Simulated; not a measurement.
# FeGe (P6/mmm): electronic structure

What is the electronic structure of FeGe (P6/mmm) at the cell found before?

Method: DFT PBE, scalar-relativistic, plane waves, PAW.

**The experiment to reproduce.**

From “Annealing-induced long-range charge density wave order in magnetic kagome FeGe: fluctuations and disordered structure”, 2023, arxiv:2308.09034, for a bulk crystal of FeGe at 150 K: lattice constant a 4.9827 ± 0.0002 Å; lattice constant c 4.0493 ± 0.0002 Å.

How close the calculation comes is told below.

## (1) Starting point

Symmetry: P6/mmm, No. 191, hexagonal system. The conventional cell has a = 4.960 Å, b = 4.960 Å, c = 4.057 Å, α = 90.00°, β = 90.00°, γ = 120.00°. Fe (site symmetry mmm) is surrounded by 4 Fe at 2.48 Å and 6 Ge at 2.48 Å. Around Ge (site symmetry 6/mmm) lie 6 Fe at 2.48 Å. Around Ge (site symmetry -6m2) lie 6 Fe at 2.48 Å.

As a file:

```
CELL_PARAMETERS angstrom
4.96014 0.00000 0.00000
-2.48007 4.29561 0.00000
0.00000 0.00000 8.11443
ATOMIC_POSITIONS crystal
Fe 0.50000 0.00000 0.00000
Fe 0.50000 0.50000 0.00000
Fe 0.00000 0.50000 0.00000
Ge 0.00000 0.00000 0.00000
Ge 0.33333 0.66667 0.25000
Ge 0.66667 0.33333 0.25000
Fe 0.50000 0.00000 0.50000
Fe 0.50000 0.50000 0.50000
Fe 0.00000 0.50000 0.50000
Ge 0.00000 0.00000 0.50000
Ge 0.33333 0.66667 0.75000
Ge 0.66667 0.33333 0.75000
```

The moments start at Fe 1.65, -1.65 μB.

## (2) The electronic structure

The input, input.yaml:

```yaml
crystal:
  lattice:
    - [4.9601412477, 0.0, 0.0]
    - [-2.4800706238, 4.2956083269, 0.0]
    - [0.0, 0.0, 8.1144269087]
  atoms:
    - { symbol: Fe, position: [0.5, 0.0, 0.0], spin: 1.65 }
    - { symbol: Fe, position: [0.5, 0.5, 0.0], spin: 1.65 }
    - { symbol: Fe, position: [0.0, 0.5, 0.0], spin: 1.65 }
    - { symbol: Ge, position: [0.0, 0.0, 0.0] }
    - { symbol: Ge, position: [0.3333333333, 0.6666666667, 0.250000123] }
    - { symbol: Ge, position: [0.6666666667, 0.3333333333, 0.250000123] }
    - { symbol: Fe, position: [0.5, 0.0, 0.5], spin: -1.65 }
    - { symbol: Fe, position: [0.5, 0.5, 0.5], spin: -1.65 }
    - { symbol: Fe, position: [0.0, 0.5, 0.5], spin: -1.65 }
    - { symbol: Ge, position: [0.0, 0.0, 0.5] }
    - { symbol: Ge, position: [0.3333333333, 0.6666666667, 0.749999877] }
    - { symbol: Ge, position: [0.6666666667, 0.3333333333, 0.749999877] }
basis:
  ecutwfc: 420
  ecutrho_ratio: 4
kpoints:
  mp_grid: { grid: [10, 10, 6] }
  band_path:
    path:
      - [[0.0, 0.0, 0.0], [0.5, 0.0, 0.0], [0.33333333, 0.33333333, 0.0], [0.0, 0.0, 0.0], [0.0, 0.0, 1.0], [0.5, 0.0, 1.0], [0.33333333, 0.33333333, 1.0], [0.0, 0.0, 1.0]]
      - [[0.5, 0.0, 1.0], [0.5, 0.0, 0.0]]
      - [[0.33333333, 0.33333333, 1.0], [0.33333333, 0.33333333, 0.0]]
    npoints: 10
hamiltonian:
  xc: pbe
scf:
  occupations: { method: gaussian, width: 0.05 }
  lower_state_search: "off"
  n_extra_bands: 51
output:
  forces: true
  stress: true
  eigenvalues: true
  populations: true
  dos: { projected: true, de: 0.02, nscf_kmesh: { grid: [15, 15, 9] } }
  bader: false
magnetization:
  spin_polarized: true
checkpoint:
  read: start.run
  write: ck
  compress: false
  write_wavefunctions: false
  write_every: 100000
```

It reads its starting density from start.run, saved by an earlier run on this cell.

The run is started by

```sh
$ dft run input.yaml --threads 4 --pin off --max-ram 10240MiB --backend cpu --events-out ev --progress --plain --runs-dir out
```

The program printed:

```text
Warning: RAYON_NUM_THREADS=4 ignored (pool sized by the plan → 4); use --threads N
scf.n_extra_bands = 51 over 90 filled bands (N_el = 180.0): the run solves 141 bands
Engine: dft, x86_64-unknown-linux-gnu
Pseudopotentials: kind: paw
Pseudopotential: Fe, paw, valence charge 16, recommended cutoff 420 eV (normal), Fe.paw
Pseudopotential: Ge, paw, valence charge 14, recommended cutoff 420 eV (normal), Ge.paw
Functional definition: PBE
  parameter kappa = 0.804
  parameter beta = 0.06672455060314922
  exchange = pbe_x(kappa = kappa, mu = beta*pi^2/3)
  correlation = pbe_c(beta = beta)
Crystal: 12 atoms, lattice volume = 172.893 Å³
Basis set: ecut = 420 eV, 3405 PW (Γ), exchange–correlation on 72×72×120 points (8 copies of the dense FFT grid, shifted against one another)
Bands: 141, of which v1, the nominal top of the filled ones, is band 90 counted from 1 (89 counted from 0)
Symmetry: 24 space group operations
Space group: P6/mmm (ITA 191), of the structure as read, at distance tolerance 5.6e-5 Å
Magnetic group: BNS 191.242 (UNI 1472), of the structure as read, at distance tolerance 5.6e-5 Å
k-points: 56 of 600
Non-local potential: Fe, projectors of the file, l = 0: 3, l = 1: 2, l = 2: 3, l = 3: 1
Non-local potential: Ge, projectors of the file, l = 0: 2, l = 1: 2, l = 2: 3, l = 3: 1
PAW form: soft (Blöchl's): semilocal exchange-correlation on the pseudo side does not see the compensation charge
PAW one-centre angular grid: Fe, 590 points (default); XC on 64 Gauss nodes
PAW one-centre angular grid: Ge, 590 points (default); XC on 64 Gauss nodes
Initial density: read from a saved state, or passed on in memory by an earlier SCF of this step, an earlier step, the calling program or the single point that the run made first
Stability of the state it starts from, as read at its close in the collinear treatment: not read negative (Ritz values of 1 − χ₀K, real part plus size of imaginary part, from 0.40 to 0.78, by its mixing steps under the symmetry group of the SCF that read it); its run was given moments
Starting moments: Σ|m| = 9.9 μB on 6 of 12 sites; this step starts from the density that it was given
Initial wavefunctions: pseudopotential atomic-orbital guess
Functional: x = pbe(κ = 0.804, μ = 0.2195149727645171), c = pbe(β = 0.06672455060314922)
the translation (0, 0, 0.5) carries every atom to within crystal.symmetry.tolerance of an atom of its element with the starting moment reversed, but both spin channels are solved: the run starts from a saved state that isn't shown to keep it, or this solve from the single point that its walk made first
iter 1 solved again at ethr=2.88e-8 eV; its pass at ethr=3.10e-3 eV (dr2=5.18e-5 eV) is discarded
SCF iter   1: F=—  HF=-52654.335944 eV  |F-HF|=—  |Δ(HF+E_count)|=         —  Δρ=1.15e-7 (↑1.15e-7 ↓8.05e-8)  dr2=6.29e-11  dr2_m=3.09e-12  M=0.000 μB ∫|m|=9.864 μB  β_m=0.30  ethr=2.88e-8  ⟨swp⟩=6.1  Hψ=112865  notcnv=0  defer=7
eigensolver tolerance schedule: the retry pair's looser diagonalisation over-reported the residual by 822656.93 of it (diagonalisation noise at an unbounded share of the residual, at the tolerance the schedule requests for it); recorded, not acted on — ethr = c·dr2/N_el stays at c = 1.0e-1
preconditioner: auto → Kerker (q_TF=auto, 2.747 Å⁻¹)  [metal: Δε(μ)=0.009 eV  Ē_g=21.815 eV  σ=0.050 eV  W_gap=0.10  n_scr=66 (ndim 8)  ℏωp=32.4 eV  f_vac=0.033  D(μ)=8.84/eV (n_scr^D=96)]
spin=Collinear: Kerker preconditioning applied to the charge; magnetization (m = ρ↑ − ρ↓) channel mixes plain (no charge-response kernel on spin).
SCF iter   2: F=-52654.335939 eV  HF=-52654.335939 eV  |F-HF|=1.82e-10  |Δ(HF+E_count)|=   4.51e-6  Δρ=1.81e-7 (↑1.02e-7 ↓1.81e-7)  dr2=1.97e-10  dr2_m=8.80e-12  M=0.000 μB ∫|m|=9.864 μB  ethr=1.00e-12  ⟨swp⟩=9.2  Hψ=60941  notcnv=0
SCF 1 converged in 2 iterations: F = -52654.335939 eV  dr2 = 1.97e-10
NSCF: frozen V_eff on 93 k-points
the translation (0, 0, 0.5) carries every atom to within crystal.symmetry.tolerance of an atom of its element with the starting moment reversed, but both spin channels are solved: the SCF whose density it solves on was not solved under it
NSCF: frozen V_eff on 135 k-points
the translation (0, 0, 0.5) carries every atom to within crystal.symmetry.tolerance of an atom of its element with the starting moment reversed, but both spin channels are solved: the SCF whose density it solves on was not solved under it
SCF converged after 2 iterations
Magnetization: 0.0000 μB (90.0000 up, 90.0000 down)
Absolute magnetization: 9.8733 μB (∫|ρ↑−ρ↓|, with the PAW one-centre terms)
Spin contamination: 4.0298 ħ² per cell (⟨S²⟩ above its minimum at these occupations)
Per-site moments (μB) at R_I (Å): [(1.5002313237346099, 1.0230291323420257), (1.5002313237346117, 1.0230291323420257), (1.5002313237346117, 1.0230291323420257), (-0.08236796286396174, 1.0230291323420257), (1.2083834776077933e-8, 1.0242543042047676), (1.2083834331615024e-8, 1.0242543042047676), (-1.5002286638451299, 1.0230291323420257), (-1.5002286638451316, 1.0230291323420257), (-1.5002286638451308, 1.0230291323420257), (0.08236777598884504, 1.0230291323420257), (1.208383490943054e-8, 1.0242543042047676), (1.2083834622940423e-8, 1.0242543042047676)]
Free energy (F): -52654.335939 eV
Harris-Foulkes:  -52654.335939 eV  (|F-HF|=1.82e-10)
Internal energy: -52654.324895 eV  (E = F + TS)
E sigma→0 (E₀):  -52654.330417 eV
Entropy (-TS):   -0.011044 eV (-0.920 meV/atom)
Fermi energy:    14.895055 eV
--- Per-component energies (eV) ---
  E_band       = -2045.530427
  E_kinetic    = 2795.888402
  E_local      = -28380.558885  (includes V_loc(G=0)·N_el)
  E_nonlocal   = 3814.951995
  E_hartree    = 12350.873752
  E_xc         = -1167.922696
  E_vxc        = -1308.673912  (∫ρ·V_xc dr)
  E_paw        = -20315.950478  (= ΣΔE_a)
  E_vpaw       = -3668.891578  (= ΣTr[D̂ρ^β])
  E_aug_tail   = 0.006367  (compensation charges beyond the density's cutoff)
  E_ewald      = -21751.613351
  E_smearing   = -0.011044  (= −TS)
  E_closure    = -0.000000  (closes the sum)
  Σ components = -52654.335939   (vs F -52654.335939, Δ=0.00e0)
--- Forces (eV/Å), atoms counted from 1 ---
  atom   1  Fe     0.00000000    -0.00000000     0.00000000
  atom   2  Fe     0.00000000    -0.00000000     0.00000000
  atom   3  Fe    -0.00000000     0.00000000     0.00000000
  atom   4  Ge     0.00000000    -0.00000000     0.00000000
  atom   5  Ge     0.00000000     0.00000000    -0.00001390
  atom   6  Ge    -0.00000000    -0.00000000    -0.00001390
  atom   7  Fe     0.00000000    -0.00000000     0.00000000
  atom   8  Fe     0.00000000     0.00000000     0.00000000
  atom   9  Fe     0.00000000     0.00000000     0.00000000
  atom  10  Ge     0.00000000     0.00000000     0.00000000
  atom  11  Ge     0.00000000     0.00000000     0.00001390
  atom  12  Ge    -0.00000000    -0.00000000     0.00001390
  max |Σ_I F_I| component: 1.11e-16 eV/Å
--- Stress (GPa, compression-positive) ---
       -0.001460       0.000000       0.000000
        0.000000      -0.001460       0.000000
        0.000000       0.000000      -0.010774
  P = ⅓ Tr σ = -0.0046 GPa (-0.046 kbar)
--- Band table (eV; the first three rows and the last of 112) ---
  k-point 0 ↑: bands = ["-73.0934", "-73.0464", "-73.0464", "-71.3700", "-71.3203", "-71.3203", "-39.4209", "-39.2280", "-39.2280", "-39.1260", "-39.0825", "-39.0825", "-39.0440", "-39.0440", "-39.0295", "-37.7094", "-37.5830", "-37.5830", "-37.4294", "-37.3975", "-37.3826", "-37.3826", "-37.3324", "-37.3324", "-10.1453", "-10.1275", "-10.0770", "-10.0770", "-10.0561", "-10.0561", "-9.9524", "-9.9524", "-9.9352", "-9.9352", "-9.9314", "-9.9314", "-9.9307", "-9.9307", "-9.8879", "-9.8879", "-9.8871", "-9.8871", "-9.8654", "-9.8654", "-9.8596", "-9.8596", "-9.8512", "-9.8408", "-9.8313", "-9.8313", "-9.8279", "-9.8279", "-9.7939", "-9.7920", "2.2855", "4.0279", "4.6334", "6.3394", "7.4628", "8.2844", "8.8273", "10.1848", "10.1848", "10.3093", "10.7104", "11.4527", "11.4527", "11.5100", "11.5100", "11.6406", "11.8049", "11.8049", "12.2693", "12.2693", "12.3217", "12.3217", "12.3756", "12.7144", "12.9412", "12.9412", "12.9823", "12.9823", "13.3562", "13.3562", "13.5564", "13.5612", "13.5612", "13.8158", "13.8158", "14.3759", "15.0869", "15.1256", "15.1737", "15.1737", "15.2415", "15.3700", "15.3700", "15.5330", "16.2308", "16.5327", "16.7018", "16.7018", "17.6115", "18.1507", "18.1507", "18.3485", "19.1482", "19.1482", "20.2881", "20.2881", "20.3529", "21.5480", "21.9412", "21.9412", "23.6491", "24.7148", "25.0262", "25.0262", "25.3097", "25.3097", "26.9536", "27.3782", "27.3782", "27.5135", "27.5135", "27.6267", "27.6267", "27.8808", "30.0427", "30.3921", "30.3921", "30.6619", "30.7705", "31.3471", "31.3471", "31.6949", "32.2588", "32.2588", "32.3018", "32.6384", "32.9536"]
  k-point 1 ↑: bands = ["-73.0934", "-73.0464", "-73.0464", "-71.3700", "-71.3203", "-71.3203", "-39.4209", "-39.2280", "-39.2280", "-39.1260", "-39.0825", "-39.0825", "-39.0440", "-39.0440", "-39.0295", "-37.7094", "-37.5830", "-37.5830", "-37.4294", "-37.3975", "-37.3826", "-37.3826", "-37.3323", "-37.3323", "-10.1453", "-10.1275", "-10.0770", "-10.0770", "-10.0561", "-10.0561", "-9.9524", "-9.9524", "-9.9351", "-9.9351", "-9.9314", "-9.9314", "-9.9308", "-9.9308", "-9.8879", "-9.8879", "-9.8871", "-9.8871", "-9.8650", "-9.8650", "-9.8600", "-9.8600", "-9.8505", "-9.8415", "-9.8311", "-9.8311", "-9.8282", "-9.8282", "-9.7937", "-9.7921", "2.3466", "3.6888", "4.9954", "6.3044", "7.4965", "8.2056", "8.8653", "10.2493", "10.2493", "10.4508", "10.4530", "11.4364", "11.4364", "11.4453", "11.4453", "11.6933", "11.8461", "11.8461", "11.9823", "11.9823", "12.4233", "12.4583", "12.4583", "12.4963", "12.7966", "12.7966", "13.1002", "13.1002", "13.3637", "13.3637", "13.5565", "13.5609", "13.5609", "14.0889", "14.0889", "14.4528", "15.1256", "15.1328", "15.1733", "15.1733", "15.2413", "15.3693", "15.3693", "15.8191", "16.2308", "16.5205", "16.5766", "16.5766", "17.4318", "18.2062", "18.2062", "18.6333", "19.0877", "19.0877", "19.5995", "20.3174", "20.3174", "21.6549", "21.6549", "22.3759", "23.6887", "24.0319", "25.2929", "25.2929", "25.5496", "25.5496", "26.7579", "26.7579", "27.4168", "27.7008", "27.7008", "27.8871", "28.4777", "28.4777", "29.8098", "30.1255", "30.2641", "30.2641", "30.7358", "31.3192", "31.3192", "31.5728", "31.9555", "31.9555", "32.0224", "32.0224", "32.0348"]
  k-point 2 ↑: bands = ["-73.0934", "-73.0464", "-73.0464", "-71.3700", "-71.3203", "-71.3203", "-39.4209", "-39.2280", "-39.2280", "-39.1259", "-39.0825", "-39.0825", "-39.0440", "-39.0440", "-39.0295", "-37.7094", "-37.5830", "-37.5830", "-37.4294", "-37.3975", "-37.3826", "-37.3826", "-37.3323", "-37.3323", "-10.1452", "-10.1277", "-10.0770", "-10.0770", "-10.0562", "-10.0562", "-9.9523", "-9.9523", "-9.9349", "-9.9349", "-9.9315", "-9.9315", "-9.9311", "-9.9311", "-9.8877", "-9.8877", "-9.8873", "-9.8873", "-9.8639", "-9.8639", "-9.8611", "-9.8611", "-9.8486", "-9.8434", "-9.8305", "-9.8305", "-9.8288", "-9.8288", "-9.7934", "-9.7925", "2.5279", "3.2213", "5.5078", "6.1803", "7.5888", "8.0336", "8.9930", "9.9614", "10.4328", "10.4328", "10.8011", "11.1845", "11.1845", "11.4097", "11.4097", "11.7421", "11.7871", "11.7871", "11.9322", "11.9322", "12.0274", "12.5001", "12.5025", "12.5025", "12.6446", "12.6446", "13.1892", "13.1892", "13.3685", "13.3685", "13.5566", "13.5601", "13.5601", "14.6135", "14.6632", "14.6632", "15.1256", "15.1701", "15.1701", "15.2411", "15.2588", "15.3680", "15.3680", "16.2308", "16.2348", "16.2348", "16.4286", "16.4968", "17.1180", "18.3502", "18.3502", "18.5468", "18.9335", "18.9335", "19.4340", "20.4067", "20.4067", "21.1782", "21.1782", "22.1255", "23.6576", "25.0030", "25.3553", "25.3553", "26.0968", "26.0968", "26.3301", "26.7266", "26.7266", "27.8239", "28.5120", "28.5120", "29.4132", "29.4132", "29.5073", "29.5073", "29.6517", "30.3694", "30.6184", "31.1587", "31.1587", "31.2482", "31.2482", "31.2646", "31.2646", "31.3559", "31.4071"]
  k-point 55 ↓: bands = ["-73.0729", "-73.0670", "-73.0464", "-71.3484", "-71.3420", "-71.3203", "-39.2966", "-39.2606", "-39.1592", "-39.1204", "-39.1070", "-39.1015", "-39.0858", "-39.0825", "-39.0761", "-37.5853", "-37.5585", "-37.5292", "-37.4606", "-37.4348", "-37.4090", "-37.4030", "-37.3826", "-37.3743", "-10.1414", "-10.1239", "-10.0760", "-10.0757", "-10.0551", "-10.0548", "-9.9656", "-9.9656", "-9.9464", "-9.9453", "-9.9304", "-9.9278", "-9.9231", "-9.9209", "-9.9120", "-9.9112", "-9.8688", "-9.8687", "-9.8529", "-9.8528", "-9.8497", "-9.8497", "-9.8445", "-9.8445", "-9.8257", "-9.8257", "-9.8126", "-9.8124", "-9.8075", "-9.8073", "4.6888", "4.6897", "5.2491", "5.2501", "5.5339", "5.6167", "9.5318", "9.5531", "9.7674", "9.9104", "10.0391", "10.1369", "10.7878", "10.9759", "11.5148", "11.5387", "11.8908", "11.9999", "12.0473", "12.0495", "12.0548", "12.5216", "12.5488", "12.7038", "12.9505", "12.9885", "13.0317", "13.1600", "13.2098", "13.7249", "13.7988", "13.8935", "13.9019", "14.2979", "14.3892", "14.6588", "14.8466", "15.1677", "15.1998", "15.3021", "15.3583", "15.6600", "16.2437", "16.5285", "16.5922", "16.6008", "17.1112", "17.3038", "19.5915", "19.6316", "19.8662", "19.9897", "21.0330", "21.0564", "21.0869", "21.2020", "22.0572", "22.1029", "22.2667", "22.3517", "22.4386", "22.5013", "24.2747", "24.3318", "24.4220", "24.5465", "25.2053", "25.3506", "25.8633", "26.0307", "26.1766", "26.3025", "27.6787", "27.7285", "27.8792", "28.0116", "28.7875", "28.8528", "28.9640", "28.9952", "29.5940", "29.7121", "30.6167", "30.6554", "30.8540", "30.9734", "31.2545"]
--- Löwdin populations: 12 sites ---
  site symbol       q [e]    m [muB]
     0     Fe     15.6041     1.5317
     1     Fe     15.6041     1.5317
     2     Fe     15.6041     1.5317
     3     Ge     14.2226    -0.2073
     4     Ge     14.2452     0.0000
     5     Ge     14.2452     0.0000
     6     Fe     15.6041    -1.5317
     7     Fe     15.6041    -1.5317
     8     Fe     15.6041    -1.5317
     9     Ge     14.2226     0.2073
    10     Ge     14.2452     0.0000
    11     Ge     14.2452     0.0000
  spilling = 0.005274 (of n_electrons = 180.000000)
```

Run time: 79 s. Hardware: 4 threads of Intel Xeon 6975P-C (Granite Rapids), shared host; peak memory 3.8 GiB.

Result: volume 14.408 Å³/atom, pressure 0.00 GPa, metallic, moments in the atoms' spheres Fe 1.50, -1.50; Ge -0.08, 0.08 μB.

Levels next to the Fermi level at the named points, in eV from the Fermi level:

```
point             filled           empty
  Γ ↑  -1.08 -1.08 -0.52  0.19 0.23 0.28
  M ↑  -1.07 -0.69 -0.28  0.07 0.21 0.44
  K ↑  -0.46 -0.46 -0.03  0.76 1.12 1.17
  A ↑  -1.08 -1.08 -0.52  0.19 0.23 0.28
  L ↑  -1.07 -0.69 -0.28  0.07 0.21 0.44
  H ↑  -0.46 -0.46 -0.03  0.76 1.12 1.17
  Γ ↓  -1.08 -1.08 -0.52  0.19 0.23 0.28
  M ↓  -1.07 -0.69 -0.28  0.07 0.21 0.44
  K ↓  -0.46 -0.46 -0.03  0.76 1.12 1.17
  A ↓  -1.08 -1.08 -0.52  0.19 0.23 0.28
  L ↓  -1.07 -0.69 -0.28  0.07 0.21 0.44
  H ↓  -0.46 -0.46 -0.03  0.76 1.12 1.17
```

Bands that cross the Fermi level on the path (counted from 0), with the number of crossings: 88 ↑: 2, 89 ↑: 10, 90 ↑: 10, 91 ↑: 6, 88 ↓: 2, 89 ↓: 10, 90 ↓: 10, 91 ↓: 6.

States per cell in windows of 1 eV (zero at the Fermi level), total and by projection:

```
from  to    up  down  Fe 3d  Ge 4p
  -7  -6  0.56  0.56   0.18   0.55
  -6  -5  1.73  1.73   0.84   2.00
  -5  -4  3.93  3.93   3.72   3.27
  -4  -3  4.99  4.99   6.18   3.23
  -3  -2  7.60  7.60  11.42   3.21
  -2  -1  7.94  7.94  13.93   1.34
  -1   0  3.01  3.01   4.81   0.87
   0   1  6.25  6.25   9.74   2.07
   1   2  3.43  3.43   3.54   2.38
   2   3  2.57  2.57   1.52   2.63
   3   4  2.32  2.32   0.89   2.63
   4   5  2.96  2.96   0.75   3.75
   5   6  1.86  1.86   0.33   1.66
```

Below -7 eV the file holds 8.0 more states, down to its end at -10 eV.

The projection uses the shells of the potentials' files: it has no valence p orbitals on Fe, so such weight is missing from the shares.

Spin moments on the atoms, as numbers (put along z; the direction is arbitrary without spin–orbit coupling):

```
atom  x (μB)  y (μB)  z (μB)
 Fe1    0.00    0.00    1.50
 Fe2    0.00    0.00    1.50
 Fe3    0.00    0.00    1.50
 Ge4    0.00    0.00   -0.08
 Fe7    0.00    0.00   -1.50
 Fe8    0.00    0.00   -1.50
 Fe9    0.00    0.00   -1.50
Ge10    0.00    0.00    0.08
```

## (3) Outcome

| quantity | value |
| --- | --- |
| pressure | 0.00 GPa |
| gap | none (metal) |
| states at the Fermi level | 9.4 per eV per cell |
| spin moments in spheres | Fe 1.50, -1.50; Ge -0.08, 0.08 μB |

What this shows: Only this one magnetic order is considered here. Bands cross the Fermi level, so it is a metal at this level; the largest share of the states at the Fermi level is Fe 3d (80 % of the projected weight). Against the measured lattice constant a of FeGe, 4.9827 Å (150 K; “Annealing-induced long-range charge density wave order in magnetic kagome FeGe: fluctuations and disordered structure”, 2023, arxiv:2308.09034), the calculated 4.960 Å is off by -0.5 %. 4 values of this kind are on record (4.9827 to 4.995 Å); this one was drawn at random among those near their median, those with a stated uncertainty first. The calculation is for 0 K without zero-point motion. Against the measured lattice constant c of FeGe, 4.0493 Å (150 K; “Annealing-induced long-range charge density wave order in magnetic kagome FeGe: fluctuations and disordered structure”, 2023, arxiv:2308.09034), the calculated 4.057 Å is off by +0.2 %. 3 values of this kind are on record (4.04911 to 4.053 Å); this one was drawn at random among those near their median, those with a stated uncertainty first. 1 more, off the median of the measured values, is set aside.
